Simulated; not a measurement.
# LaSiPt: relaxation and properties, part 3 of 3

The task, for LaSiPt: relax cell and atoms and compute bands, density of states and charges.

DFT LDA, scalar-relativistic, plane waves, PAW. The steps go on from the part before.

### Step 4. Bands, states and charges

input.yaml

```yaml
crystal:
  lattice:
    - [-2.1016475483, 2.1016475483, 7.1818539762]
    - [2.1016475483, -2.1016475483, 7.1818539762]
    - [2.1016475483, 2.1016475483, -7.1818539762]
  atoms:
    - { symbol: La, position: [0.3298000747, 0.3298000747, 0.0] }
    - { symbol: La, position: [0.0798000747, 0.5798000747, 0.5] }
    - { symbol: Si, position: [0.7496127512, 0.7496127512, 0.0] }
    - { symbol: Si, position: [0.4996127512, 0.9996127512, 0.5] }
    - { symbol: Pt, position: [0.9175861741, 0.9175861741, 0.0] }
    - { symbol: Pt, position: [0.6675861741, 0.1675861741, 0.5] }
basis:
  ecutwfc: 420
kpoints:
  mp_grid: { grid: [12, 12, 12] }
  band_path:
    path:
      - [[0.0, 0.0, 0.0], [0.0, 0.0, 0.5], [0.25, 0.25, 0.25], [0.0, 0.5, 0.0], [0.0, 0.0, 0.0], [0.5, 0.5, -0.5], [0.27140852, 0.72859148, -0.27140852]]
      - [[-0.27140852, 0.27140852, 0.27140852], [0.0, 0.0, 0.0]]
      - [[0.0, 0.0, 0.5], [-0.04281704, 0.04281704, 0.5]]
      - [[0.5, 0.5, -0.04281704], [0.5, 0.5, -0.5]]
    npoints: 14
hamiltonian:
  xc: lda
scf:
  occupations: { method: gaussian, width: 0.1 }
  n_extra_bands: 15
output:
  forces: true
  stress: true
  eigenvalues: true
  populations: true
  dos: { projected: true, de: 0.02, nscf_kmesh: { grid: [18, 18, 18] } }
  bader: true
  write_density: true
  write_potential: true
  elf: true
  volumetric_format: npy
```

Started as:

```sh
$ dft run input.yaml --threads 4 --pin off --max-ram 10240MiB --backend cpu --events-out ev --progress --plain --runs-dir out
```

What it wrote:

```text
Warning: RAYON_NUM_THREADS=4 ignored (pool sized by the plan → 4); use --threads N
basis.fft_grid_basis auto: the FFT boxes are laid along the combinations [[1, -1, 0], [0, 1, 0], [1, 0, 1]] of the cell's own vectors, 5.944, 7.773 and 4.203 Å long. The dense box has 40×54×30 points. Along the cell's own vectors, as sized, it would have 54×54×54, 2.43 times as many. Of the 8 symmetry operations that the crystal satisfies within crystal.symmetry.tolerance (time reversal apart; of a slab, those that keep its plane) the dense box along the cell's own vectors carries 8, and the one as laid loses 7 of those. basis.fft_grid_basis: typed keeps the cell's own vectors: state it where this run's energies or levels are differenced outside the engine with another run's, or held beside a run that keeps those vectors. Those combinations have planes normal to reciprocal vector 3, as the cell's own vectors have. Each planar average written beside output.write_density, output.write_potential has a row for each plane of the box: 30. The volumetric files lie along those combinations, not along the cell's own vectors: a cube or XSF file states them, and fields.json those of NumPy files.
La: projections on atomic orbitals take those of the free atom [Kr 4d10] 4f0 5s2 5p6 5d1 6s2, of charge +0.00 (hamiltonian.pseudopotentials.projection_atoms); the dataset's partial waves leave at most 1.9e-5 of an orbital's norm unspanned inside its sphere
scf.n_extra_bands = 15 over 33 filled bands (N_el = 66.0): the run solves 48 bands
Engine: dft, x86_64-unknown-linux-gnu
Pseudopotentials: kind: paw
Pseudopotential: La, paw, valence charge 11, recommended cutoff 420 eV (normal), La.paw
Pseudopotential: Si, paw, valence charge 4, recommended cutoff 420 eV (normal), Si.paw
Pseudopotential: Pt, paw, valence charge 18, recommended cutoff 420 eV (normal), Pt.paw
Functional definition: SPW92
  exchange = slater_x
  correlation = pw_c
Crystal: 6 atoms, lattice volume = 126.887 Å³
Basis set: ecut = 420 eV, 2453 PW (Γ), FFT grids on a1−a2, a2, a1+a3
Bands: 48, of which v1, the nominal top of the filled ones, is band 33 counted from 1 (32 counted from 0)
Symmetry: 8 space group operations
Space group: I41md (ITA 109), of the structure as read, at distance tolerance 5.0e-5 Å
k-points: 163 of 1728 (time reversal used)
Non-local potential: La, projectors of the file, l = 0: 3, l = 1: 2, l = 2: 2, l = 3: 3
Non-local potential: Si, projectors of the file, l = 0: 2, l = 1: 2, l = 2: 2
Non-local potential: Pt, projectors of the file, l = 0: 3, l = 1: 2, l = 2: 2, l = 3: 1
PAW form: soft (Blöchl's): semilocal exchange-correlation on the pseudo side does not see the compensation charge
PAW frozen core: La, regenerated for the run's functional, and the local potential with it (the file was generated under x = pbe(κ = 0.804, μ = 0.2195149727645171), c = pbe(β = 0.06672455060314922))
PAW frozen core: Si, regenerated for the run's functional, and the local potential with it (the file was generated under x = pbe(κ = 0.804, μ = 0.2195149727645171), c = pbe(β = 0.06672455060314922))
PAW frozen core: Pt, regenerated for the run's functional, and the local potential with it (the file was generated under x = pbe(κ = 0.804, μ = 0.2195149727645171), c = pbe(β = 0.06672455060314922))
PAW one-centre angular grid: La, 590 points (default); XC on 64 Gauss nodes
PAW one-centre angular grid: Si, 110 points (default); XC on 64 Gauss nodes
PAW one-centre angular grid: Pt, 590 points (default); XC on 64 Gauss nodes
Initial density: superposition of atomic densities (neutral atoms: chi_scale 0, normalization atom), corrected by the library's trained network
Initial wavefunctions: pseudopotential atomic-orbital guess
Functional: x = slater, c = lda
SCF iter   1: F=—  HF=-37866.484407 eV  |F-HF|=—  |Δ(HF+E_count)|=         —  Δρ=5.29e-3  dr2=2.05e-2  ethr=1.77e-3  ⟨swp⟩=5.4  Hψ=29520  notcnv=0
preconditioner: auto → Kerker (q_TF=auto, 2.447 Å⁻¹)  [metal: Δε(μ)=0.012 eV  Ē_g=8.987 eV  σ=0.100 eV  W_gap=0.07  n_scr=32 (ndim 8)  ℏωp=22.4 eV  f_vac=0.000  D(μ)=3.49/eV (n_scr^D=24)]
SCF iter   2: F=—  HF=-37866.480924 eV  |F-HF|=—  |Δ(HF+E_count)|=   3.48e-3  Δρ=2.83e-3  dr2=5.56e-3  ethr=3.11e-5  ⟨swp⟩=2.1  Hψ=15386  notcnv=0  defer=1438
SCF iter   3: F=—  HF=-37866.479879 eV  |F-HF|=—  |Δ(HF+E_count)|=   1.05e-3  Δρ=6.88e-4  dr2=7.10e-4  ethr=8.42e-6  ⟨swp⟩=2.1  Hψ=10777  notcnv=0  defer=1438
SCF iter   4: F=—  HF=-37866.479772 eV  |F-HF|=—  |Δ(HF+E_count)|=   1.07e-4  Δρ=2.11e-4  dr2=7.13e-5  ethr=1.08e-6  ⟨swp⟩=2.0  Hψ=10909  notcnv=0  defer=1438
SCF iter   5: F=—  HF=-37866.479758 eV  |F-HF|=—  |Δ(HF+E_count)|=   1.38e-5  Δρ=6.12e-5  dr2=7.14e-6  ethr=1.08e-7  ⟨swp⟩=2.4  Hψ=10207  notcnv=0  defer=1438
SCF iter   6: F=—  HF=-37866.479756 eV  |F-HF|=—  |Δ(HF+E_count)|=   1.79e-6  Δρ=1.43e-5  dr2=4.04e-7  ethr=1.08e-8  ⟨swp⟩=2.7  Hψ=10386  notcnv=0  defer=1438
SCF iter   7: F=-37866.479756 eV  HF=-37866.479756 eV  |F-HF|=6.67e-9  |Δ(HF+E_count)|=   9.05e-8  Δρ=2.91e-6  dr2=1.50e-8  ethr=1.52e-10  ⟨swp⟩=14.7  Hψ=60233  notcnv=0
SCF 1 converged in 7 iterations: F = -37866.479756 eV  dr2 = 1.50e-8
NSCF: frozen V_eff on 130 k-points
NSCF: frozen V_eff on 480 k-points
SCF converged after 7 iterations
Free energy (F): -37866.479756 eV
Harris-Foulkes:  -37866.479756 eV  (|F-HF|=6.67e-9)
Internal energy: -37866.462153 eV  (E = F + TS)
E sigma→0 (E₀):  -37866.470955 eV
Entropy (-TS):   -0.017603 eV (-2.934 meV/atom)
Fermi energy:    13.918693 eV
--- Per-component energies (eV) ---
  E_band       = -562.153374
  E_kinetic    = 1752.498148
  E_local      = -5518.279095  (includes V_loc(G=0)·N_el)
  E_nonlocal   = 664.014971
  E_hartree    = 2137.646860
  E_xc         = -913.131507
  E_vxc        = -1002.325161  (∫ρ·V_xc dr)
  E_paw        = -29816.820485  (= ΣΔE_a)
  E_vpaw       = -733.360167  (= ΣTr[D̂ρ^β])
  E_aug_tail   = 0.000370  (compensation charges beyond the density's cutoff)
  E_ewald      = -6174.133250
  E_core_change = 1.741833  (= ΣΔE_core)
  E_smearing   = -0.017603  (= −TS)
  E_closure    = -0.000000  (closes the sum)
  Σ components = -37866.479756   (vs F -37866.479756, Δ=0.00e0)
--- Forces (eV/Å), atoms counted from 1 ---
  atom   1  La     0.00000000    -0.00000000     0.00111715
  atom   2  La    -0.00000000     0.00000000     0.00111715
  atom   3  Si    -0.00000000     0.00000000    -0.00029792
  atom   4  Si     0.00000000     0.00000000    -0.00029792
  atom   5  Pt     0.00000000     0.00000000    -0.00079918
  atom   6  Pt     0.00000000     0.00000000    -0.00079918
  max |Σ_I F_I| component: 4.01e-5 eV/Å
--- Stress (GPa, compression-positive) ---
       -0.000281       0.000000       0.000000
        0.000000      -0.000281       0.000000
        0.000000      -0.000000      -0.006088
  P = ⅓ Tr σ = -0.0022 GPa (-0.022 kbar)
--- Band table (eV; the first three rows and the last of 163) ---
  k-point 0: bands = ["-84.8761", "-84.8761", "-39.0704", "-39.0679", "-39.0617", "-39.0617", "-38.8943", "-38.8943", "-18.3370", "-18.2907", "-2.4886", "-1.9809", "-1.9809", "-1.9288", "-1.9288", "-1.8886", "4.2698", "6.0208", "8.5425", "8.7010", "9.3398", "9.3398", "9.8094", "9.9448", "10.2233", "10.3054", "10.3054", "10.5037", "10.9755", "13.4830", "13.4830", "14.0869", "14.2932", "14.2932", "14.5126", "14.6150", "16.0653", "16.0653", "16.1634", "16.2431", "16.2604", "16.3120", "16.3531", "16.3531", "16.3785", "16.4254", "16.6332", "16.6332"]
  k-point 1: bands = ["-84.8761", "-84.8761", "-39.0703", "-39.0680", "-39.0618", "-39.0618", "-38.8944", "-38.8944", "-18.3332", "-18.2890", "-2.4667", "-2.0171", "-2.0039", "-1.9693", "-1.9532", "-1.8822", "4.4270", "6.0227", "8.5989", "8.7481", "9.2518", "9.4049", "9.8443", "9.8827", "10.1333", "10.3437", "10.4689", "10.5409", "10.9294", "13.0079", "13.3787", "13.9521", "14.0066", "14.5494", "14.7536", "14.8114", "15.9616", "16.0545", "16.1572", "16.2270", "16.2599", "16.3164", "16.3535", "16.3663", "16.3872", "16.4241", "16.6256", "16.6294"]
  k-point 2: bands = ["-84.8761", "-84.8761", "-39.0702", "-39.0680", "-39.0621", "-39.0621", "-38.8946", "-38.8946", "-18.3229", "-18.2846", "-2.4084", "-2.1087", "-2.0635", "-2.0533", "-2.0145", "-1.8814", "4.8178", "6.0273", "8.6798", "8.8730", "9.0966", "9.6021", "9.8056", "9.9057", "10.1787", "10.3509", "10.4767", "10.6292", "11.0157", "12.4982", "12.7488", "13.4710", "13.9670", "14.5816", "15.0994", "15.3546", "15.7406", "16.0211", "16.0658", "16.1473", "16.2844", "16.3363", "16.3595", "16.3907", "16.4024", "16.4134", "16.5659", "16.6439"]
  k-point 162: bands = ["-84.8761", "-84.8761", "-39.0692", "-39.0692", "-39.0617", "-39.0617", "-38.8943", "-38.8943", "-18.3139", "-18.3139", "-2.2076", "-2.2076", "-2.0004", "-2.0004", "-1.9086", "-1.9086", "5.0604", "5.0604", "8.6079", "8.6079", "9.2486", "9.2486", "9.9820", "9.9820", "10.3583", "10.3583", "10.4241", "10.4241", "12.1952", "12.1952", "13.5110", "13.5110", "14.2777", "14.2777", "14.6818", "14.6818", "16.0795", "16.0795", "16.2472", "16.2472", "16.2661", "16.2661", "16.3525", "16.3525", "16.3996", "16.3996", "16.5397", "16.5397"]
--- Löwdin populations: 6 sites ---
  site symbol       q [e]
     0     La     10.8600
     1     La     10.8600
     2     Si      4.2951
     3     Si      4.2951
     4     Pt     17.6760
     5     Pt     17.6760
  spilling = 0.005118 (of n_electrons = 66.000000)
--- Bader charges: 6 sites ---
  site symbol  charge [e]  shift [e]
     0     La      1.4670     0.0000
     1     La      1.4671     0.0000
     2     Si      0.1788     0.0046
     3     Si      0.1788     0.0046
     4     Pt     -1.6459     0.0046
     5     Pt     -1.6459     0.0046
  estimated error of the sums over rays = 8.7e-4 e
```

It took 1.8 min on 4 threads of Intel Xeon Platinum 8375C at 2.90GHz (Ice Lake), shared host; peak memory 1.8 GiB.

By site:

```csv
atom,Löwdin electrons,Bader charge (e),Bader volume (Å³)
La1,10.86,+1.47,21.2
La2,10.86,+1.47,21.2
Si3,4.30,+0.18,16.6
Si4,4.30,+0.18,16.6
Pt5,17.68,-1.65,25.7
Pt6,17.68,-1.65,25.7
```

The Löwdin counts miss 0.34 of the 66 electrons, which the atomic orbitals do not span, so they are no charges.

bands.tsv at the labelled points (eV, zero at the Fermi level; the bands nearest the Fermi level):

```tsv
point	band 30	band 31	band 32	band 33	band 34	band 35	band 36	band 37
Γ	-0.44	-0.44	0.17	0.37	0.37	0.59	0.70	2.15
X	-2.84	-1.35	-1.35	-0.58	-0.58	0.24	0.24	2.28
P	-2.84	-1.34	-1.34	-0.64	-0.64	0.30	0.30	2.27
N	-2.42	-0.98	-0.80	-0.47	0.86	0.91	1.35	1.75
Γ	-0.44	-0.44	0.17	0.37	0.37	0.59	0.70	2.15
M	-1.72	-0.41	-0.41	0.36	0.36	0.76	0.76	2.16
S	-1.95	-1.36	-1.01	-0.07	0.42	1.08	1.59	1.72
S0	-1.95	-1.36	-1.01	-0.07	0.42	1.08	1.59	1.72
Γ	-0.44	-0.44	0.17	0.37	0.37	0.59	0.70	2.15
X	-2.84	-1.35	-1.35	-0.58	-0.58	0.24	0.24	2.28
R	-2.81	-1.30	-1.30	-0.58	-0.58	0.24	0.24	2.27
G	-2.81	-1.30	-1.30	-0.58	-0.58	0.24	0.24	2.27
M	-1.72	-0.41	-0.41	0.36	0.36	0.76	0.76	2.16
```

Counts of states by energy window (eV from the Fermi level), total and by projection:

| from | to | total | La 5d | La 4f | Si 3p | Pt 5d |
| --- | --- | --- | --- | --- | --- | --- |
| -8 | -7 | 0.91 | 0.11 | 0.01 | 0.00 | 0.19 |
| -7 | -6 | 0.00 | 0.00 | 0.00 | 0.00 | 0.00 |
| -6 | -5 | 2.56 | 0.28 | 0.01 | 0.78 | 0.93 |
| -5 | -4 | 7.10 | 0.48 | 0.04 | 1.27 | 4.81 |
| -4 | -3 | 9.96 | 0.72 | 0.09 | 0.41 | 8.08 |
| -3 | -2 | 3.76 | 0.49 | 0.06 | 0.46 | 2.08 |
| -2 | -1 | 2.33 | 0.58 | 0.06 | 0.85 | 0.46 |
| -1 | 0 | 4.29 | 1.28 | 0.19 | 1.65 | 0.76 |
| 0 | 1 | 4.49 | 2.23 | 0.42 | 0.81 | 0.48 |

The solved bands begin to run out at 2.6 eV, so nothing above is shown.

A further 35 or so states lie below the table's range.

Axes a, b and c in the maps are those of this run's conventional cell (a, b, c = 4.203, 4.203, 14.364 Å).

Density in a lattice plane of the grid's cell (edges 4.20 and 14.36 Å, at 0.000 of the third edge), which holds La and Si and Pt.

Ten even steps from ' ' (0.04 e/Å³) to '@' (10.70 e/Å³):
```
**--          --
@@==          ==
                
                
                
      --**--    
      ==@@==    
        ..      
                
                
                
                
....          ..
....          ..
                
                
                
      ......    
      ......    
                
```
Columns run along the first of these edges and rows up along the second, over one cell in 8 and 20 even steps from the bottom left corner. Atoms in the plane (fractional): La at (0.00, 0.33), La at (0.50, 0.08), Si at (0.00, 0.75), Si at (0.50, 0.50), Pt at (0.00, 0.92), Pt at (0.50, 0.67).

ELF in the same plane.

Values, 12 rows by 6 columns:
```
0.68 0.54 0.34 0.15 0.34 0.54
0.46 0.42 0.22 0.07 0.22 0.42
0.49 0.60 0.46 0.33 0.46 0.60
0.54 0.46 0.52 0.68 0.52 0.46
0.08 0.35 0.49 0.47 0.49 0.35
0.28 0.66 0.59 0.55 0.59 0.66
0.40 0.15 0.36 0.54 0.36 0.15
0.00 0.80 0.15 0.08 0.15 0.80
0.53 0.24 0.11 0.28 0.11 0.24
0.14 0.08 0.16 0.41 0.16 0.08
0.07 0.15 0.80 0.01 0.80 0.15
0.32 0.33 0.22 0.55 0.22 0.33
```
Columns run along the first of these edges and rows up along the second, over one cell in 6 and 12 even steps from the bottom left corner. Atoms in the plane (fractional): La at (0.00, 0.33), La at (0.50, 0.08), Si at (0.00, 0.75), Si at (0.50, 0.50), Pt at (0.00, 0.92), Pt at (0.50, 0.67).

Both are smooth fields of the valence electrons: close to the nuclei they are not physical.

The highest ELF values outside the cores: 0.76 beside Si, off the lines to its neighbours, 1.0 Å from Si; 0.75 on the Si–Pt line, 0.9 Å from Si.

### Step 5. Summary of results

This closing draws on all 3 parts. Changes of volume or cell count from the first structure of part 1.

```
                   quantity                                                                       value
relaxed cell (conventional)  a = 4.203 Å, b = 4.203 Å, c = 14.364 Å, α = 90.00°, β = 90.00°, γ = 90.00°
       space group (0.01 Å)                                                            I4_1md (No. 109)
                     volume                                                               21.15 Å³/atom
                        gap                                                                none (metal)
  states at the Fermi level                                                        3.59 per eV per cell
              Bader charges                                              La +1.47, Si +0.18, Pt -1.65 e
```

What this shows: The cell shrank by 4.7 % in volume on relaxing. Measured lattice constant a of LaSiPt: 4.2494 Å (powder; quoted in “Enhancement of density of states and suppression of superconductivity in site-disordered topological metal LaPtSi”, 2023, arxiv:2305.12721). This calculation gives 4.203 Å (-1.1 %). A measured lattice constant c of LaSiPt is 14.5338 Å (powder; quoted in “Enhancement of density of states and suppression of superconductivity in site-disordered topological metal LaPtSi”, 2023, arxiv:2305.12721); the calculated 14.364 Å misses it by -1.2 %. That is the cell relaxed with LDA, without thermal expansion or zero-point motion. It comes out metallic. Of the projected weight within 0.25 eV of the Fermi level, the largest part is La 5d (41 %) and Si 3p (33 %). Bader charges go up to 1.6 e. Spin-orbit coupling is left out, which matters for the bands of La, Pt.
